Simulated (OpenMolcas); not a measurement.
# Rh²⁺ among point charges: CASSCF and CASPT2 levels and susceptibility

How does a field of 4 point charges split the states of Rh²⁺, and what χT follows?

The numbers are computed with OpenMolcas 26.06 (state-averaged CASSCF and CASPT2, spin-orbit coupling by RASSI with atomic mean-field integrals), except any that are marked as measured or tabulated.

### Step 1. The system

```
Species                           : Rh²⁺ (rhodium, Z = 45, 43 electrons)
Basis                             : ANO-RCC-VDZP [6s5p3d1f], 43 functions
Scalar Hamiltonian                : DKH2, point nucleus
Inactive shells                   : 1s 2s 2p 3s 3p 3d 4s 4p
Active space                      : 7 electrons in 5 orbitals (4d)
Some configurations of this space : 4d7
Orbitals                          : optimised for each spin and parity, averaged over all roots
```

Outer shells as boxes (Hund's rule):

4d7
```
4d [↑↓][↑↓][↑ ][↑ ][↑ ]
```

The ion sits among 4 point charges of -2.5 e arranged as a square (D4h), 2.31 Å from the ion.

Each step is its own input file, run in one work folder so that later steps find the files of earlier ones. Labels, J, g values, rates, χT and fits are worked out afterwards by a script from the matrices that RASSI stores. The input lists half of the charges; inversion (Group=XYZ) makes the rest.

### Step 2. Basis and integrals

Contents of a.inp:

```
&GATEWAY
Coord
1

Rh 0.0 0.0 0.0
Basis=ANO-RCC-VDZP
Group=XYZ
NoMove
AngMom=0.0 0.0 0.0
AMFI
XField
2 Angstrom 0
2.310000 0.000000 0.000000 -2.500000
0.000000 2.310000 0.000000 -2.500000
&SEWARD
```

Launch:

```sh
OMP_NUM_THREADS=1 MOLCAS_MEM=1689 MOLCAS_PROJECT=a pymolcas a.inp > a.log
```

Log:

```text
Basis set label: RH.ANO-RCC...6S5P3D1F.

      Electronic valence basis set:
      ------------------
      Associated Effective Charge  45.000000 au
      Associated Actual Charge     45.000000 au
      Nuclear Model: Point charge

      Shell  nPrim  nBasis  Cartesian Spherical Contaminant
         s      21       6        X
         p      18       5        X
         d      13       3                 X
         f       6       1                 X
                  Relativistic Douglas-Kroll-Hess integrals:
                    - DKH order of Hamiltonian: 2
                    - DKH order of Properties : 0
                  Atomic mean-field integrals
```

### Step 3. CASSCF: quartets of even parity, 10 roots

Contents of a.inp:

```
&RASSCF
FileOrb=start.orb
Symmetry=1
Spin=4
nActEl=7 0 0
Inactive=9 9
Ras2=5 0
CIRoot=10 10 1
SDav=10
CIMx=300
Iter=120 100
PrWF=0.3
OrbListing=Nothing
MaxOrb=0
>>> COPY $Project.JobIph JOB001
```

start.orb holds the contracted functions of the basis, ordered by shell, or the orbitals of the step before.

Log:

```text
Wave function specifications:
      -----------------------------

      Number of closed shell electrons          36
      Number of electrons in active shells       7
      Max number of holes in RAS1 space          0
      Max nr of electrons in RAS3 space          0
      Number of inactive orbitals               18
      Number of active orbitals                  5
      Number of secondary orbitals              20
      Spin quantum number                      1.5
      State symmetry                             1
Orbital specifications:
      -----------------------

      Symmetry species                           1   2
                                                ag  au
      Frozen orbitals                            0   0
      Inactive orbitals                          9   9
      Active orbitals                            5   0
      RAS1 orbitals                              0   0
      RAS2 orbitals                              5   0
      RAS3 orbitals                              0   0
      Secondary orbitals                         7  13
      Deleted orbitals                           0   0
      Number of basis functions                 21  22
      Number of CSFs                            10
      Number of root(s) required                10
      Iter CI   SX   CI       RASSCF       Energy    max ROT     max BLB   max BLB  Level Ln srch  Step   QN
          iter iter root      energy       change     param      element    value   shift minimum  type update
 Nr of preliminary CI iterations:   1
      Total energies have been shifted. Add                -4000.00 au
        1   1    8    0  -784.08654102    0.00E+00   1.34E-01*  14  21 1  3.49E-01*  0.19   0.00    SX    NO
        2   1    8    0  -784.19918302   -1.13E-01* -8.88E-02    9  15 2  1.25E-01*  0.30   0.00    SX    NO
        3   1    7    0  -784.22045880   -2.13E-02*  3.67E-02   14  21 1  4.64E-02*  0.23   0.00    SX    NO
        4   1    7    0  -784.22556856   -5.11E-03* -2.79E-02   12  15 1 -2.57E-02*  0.25   0.00    SX    NO
        5   1    7    0  -784.22699265   -1.42E-03*  2.23E-02   12  15 1 -1.23E-02*  0.24   1.17    QN   YES
        6   1    7    0  -784.22756235   -5.70E-04*  9.12E-03    9  15 2 -4.24E-03*  0.24   1.42    LS   YES
        7   1    6    0  -784.22761618   -5.38E-05* -1.11E-03    9  15 2 -2.47E-03*  0.24   1.02    QN   YES
        8   1    6    0  -784.22762515   -8.97E-06*  2.88E-04   14  21 1 -4.81E-04*  0.24   1.14    QN   YES
        9   1    5    0  -784.22762558   -4.25E-07* -1.06E-04   14  21 1 -1.20E-04*  0.24   1.20    QN   YES
       10   1    5    0  -784.22762560   -2.34E-08* -2.66E-05    9  15 2  1.84E-05   0.24   1.09    QN   YES
       11   1    4    0  -784.22762560   -8.22E-10  -1.59E-05   12  16 1  6.33E-06   0.24   1.50    QN   YES
      Convergence after 11 iterations
       12   1    4    0  -784.22762560   -1.82E-10  -1.59E-05   12  19 1  1.89E-06   0.24   1.50    QN   YES
      Natural orbitals and occupation numbers for root  1
      sym 1:   1.050690   1.050690   1.949310   1.949310   1.000000
      Natural orbitals and occupation numbers for root  2
      sym 1:   1.050690   1.949310   1.949310   1.050690   1.000000
      Natural orbitals and occupation numbers for root  3
      sym 1:   1.018019   1.981981   1.000000   1.981981   1.018019
::    RASSCF root number  1 Total energy:  -4784.29577035
::    RASSCF root number  2 Total energy:  -4784.29577035
::    RASSCF root number  3 Total energy:  -4784.27823401
::    RASSCF root number  4 Total energy:  -4784.26807768
::    RASSCF root number  5 Total energy:  -4784.23800624
::    RASSCF root number  6 Total energy:  -4784.22380592
::    RASSCF root number  7 Total energy:  -4784.22380592
::    RASSCF root number  8 Total energy:  -4784.17939461
::    RASSCF root number  9 Total energy:  -4784.17939461
::    RASSCF root number 10 Total energy:  -4784.09399631
```

### Step 4. CASSCF: doublets of even parity, 40 roots

Contents of a.inp:

```
&RASSCF
FileOrb=start.orb
Symmetry=1
Spin=2
nActEl=7 0 0
Inactive=9 9
Ras2=5 0
CIRoot=40 40 1
SDav=40
CIMx=300
Iter=120 100
PrWF=0.3
OrbListing=Nothing
MaxOrb=0
>>> COPY $Project.JobIph JOB002
```

Launch:

```sh
OMP_NUM_THREADS=1 MOLCAS_MEM=1689 MOLCAS_PROJECT=a pymolcas a.inp > a.log
```

Log:

```text
Wave function specifications:
      -----------------------------

      Number of closed shell electrons          36
      Number of electrons in active shells       7
      Max number of holes in RAS1 space          0
      Max nr of electrons in RAS3 space          0
      Number of inactive orbitals               18
      Number of active orbitals                  5
      Number of secondary orbitals              20
      Spin quantum number                      0.5
      State symmetry                             1
Orbital specifications:
      -----------------------

      Symmetry species                           1   2
                                                ag  au
      Frozen orbitals                            0   0
      Inactive orbitals                          9   9
      Active orbitals                            5   0
      RAS1 orbitals                              0   0
      RAS2 orbitals                              5   0
      RAS3 orbitals                              0   0
      Secondary orbitals                         7  13
      Deleted orbitals                           0   0
      Number of basis functions                 21  22
      Number of CSFs                            40
      Number of root(s) required                40
      Iter CI   SX   CI       RASSCF       Energy    max ROT     max BLB   max BLB  Level Ln srch  Step   QN
          iter iter root      energy       change     param      element    value   shift minimum  type update
 Nr of preliminary CI iterations:   1
      Total energies have been shifted. Add                -4000.00 au
        1   1    6    0  -784.13711425    0.00E+00  -5.01E-03   14  21 1 -8.17E-03*  0.22   0.00    SX    NO
        2   1    7    0  -784.13730888   -1.95E-04*  1.51E-03    7  15 2 -6.53E-03*  0.21   0.00    SX    NO
        3   1    7    0  -784.13733456   -2.57E-05* -9.76E-04    8  13 2  1.75E-03*  0.22   0.00    SX    NO
        4   1    6    0  -784.13733966   -5.10E-06*  3.08E-04    7  15 2 -1.17E-03*  0.22   0.00    SX    NO
        5   1    6    0  -784.13734080   -1.14E-06* -1.51E-04    8  13 2  4.78E-04*  0.22   0.69    QN   YES
        6   1    5    0  -784.13734113   -3.30E-07* -9.26E-05   12  16 1 -5.19E-05   0.22   1.06    QN   YES
        7   1    5    0  -784.13734114   -1.28E-08* -7.06E-05   12  16 1 -2.24E-05   0.22   1.68    QN   YES
        8   1    3    0  -784.13734114   -3.17E-09   8.99E-07   10  17 1  2.25E-06   0.22   1.02    QN   YES
      Convergence after  8 iterations
        9   1    3    0  -784.13734114   -1.00E-11   8.99E-07   12  19 1 -5.27E-07   0.22   1.02    QN   YES
      Natural orbitals and occupation numbers for root  1
      sym 1:   0.222612   1.840946   1.970962   1.840946   1.124535
      Natural orbitals and occupation numbers for root  2
      sym 1:   0.199351   1.871696   1.990765   1.115390   1.822798
      Natural orbitals and occupation numbers for root  3
      sym 1:   0.199351   1.871696   1.990765   1.115390   1.822798
::    RASSCF root number  1 Total energy:  -4784.24999766
::    RASSCF root number  2 Total energy:  -4784.24999147
::    RASSCF root number  3 Total energy:  -4784.24999147
::    RASSCF root number  4 Total energy:  -4784.23499452
::    RASSCF root number  5 Total energy:  -4784.23011281
::    RASSCF root number  6 Total energy:  -4784.23011281
::    RASSCF root number  7 Total energy:  -4784.22934028
::    RASSCF root number  8 Total energy:  -4784.21868939
::    RASSCF root number  9 Total energy:  -4784.21302364
::    RASSCF root number 10 Total energy:  -4784.21302364
::    RASSCF root number 11 Total energy:  -4784.20529576
::    RASSCF root number 12 Total energy:  -4784.19178571
::    RASSCF root number 13 Total energy:  -4784.19178571
::    RASSCF root number 14 Total energy:  -4784.19074652
::    RASSCF root number 15 Total energy:  -4784.18278388
::    RASSCF root number 16 Total energy:  -4784.18114613
::    RASSCF root number 17 Total energy:  -4784.17389028
::    RASSCF root number 18 Total energy:  -4784.16951979
::    RASSCF root number 19 Total energy:  -4784.15731033
::    RASSCF root number 20 Total energy:  -4784.15593301
::    RASSCF root number 21 Total energy:  -4784.15593301
::    RASSCF root number 22 Total energy:  -4784.14886911
::    RASSCF root number 23 Total energy:  -4784.13861857
::    RASSCF root number 24 Total energy:  -4784.13861857
::    RASSCF root number 25 Total energy:  -4784.13184543
::    RASSCF root number 26 Total energy:  -4784.12349252
::    RASSCF root number 27 Total energy:  -4784.12349252
::    RASSCF root number 28 Total energy:  -4784.11453888
::    RASSCF root number 29 Total energy:  -4784.09822744
::    RASSCF root number 30 Total energy:  -4784.09822744
```

(Continued in part 2 of 2.)

Timing: of two timed runs behind this, the shorter needed 3.9 s of wall time and the longer 11 s, on one thread of Arm Neoverse V1. The hosts were shared with other jobs, which can slow a run.
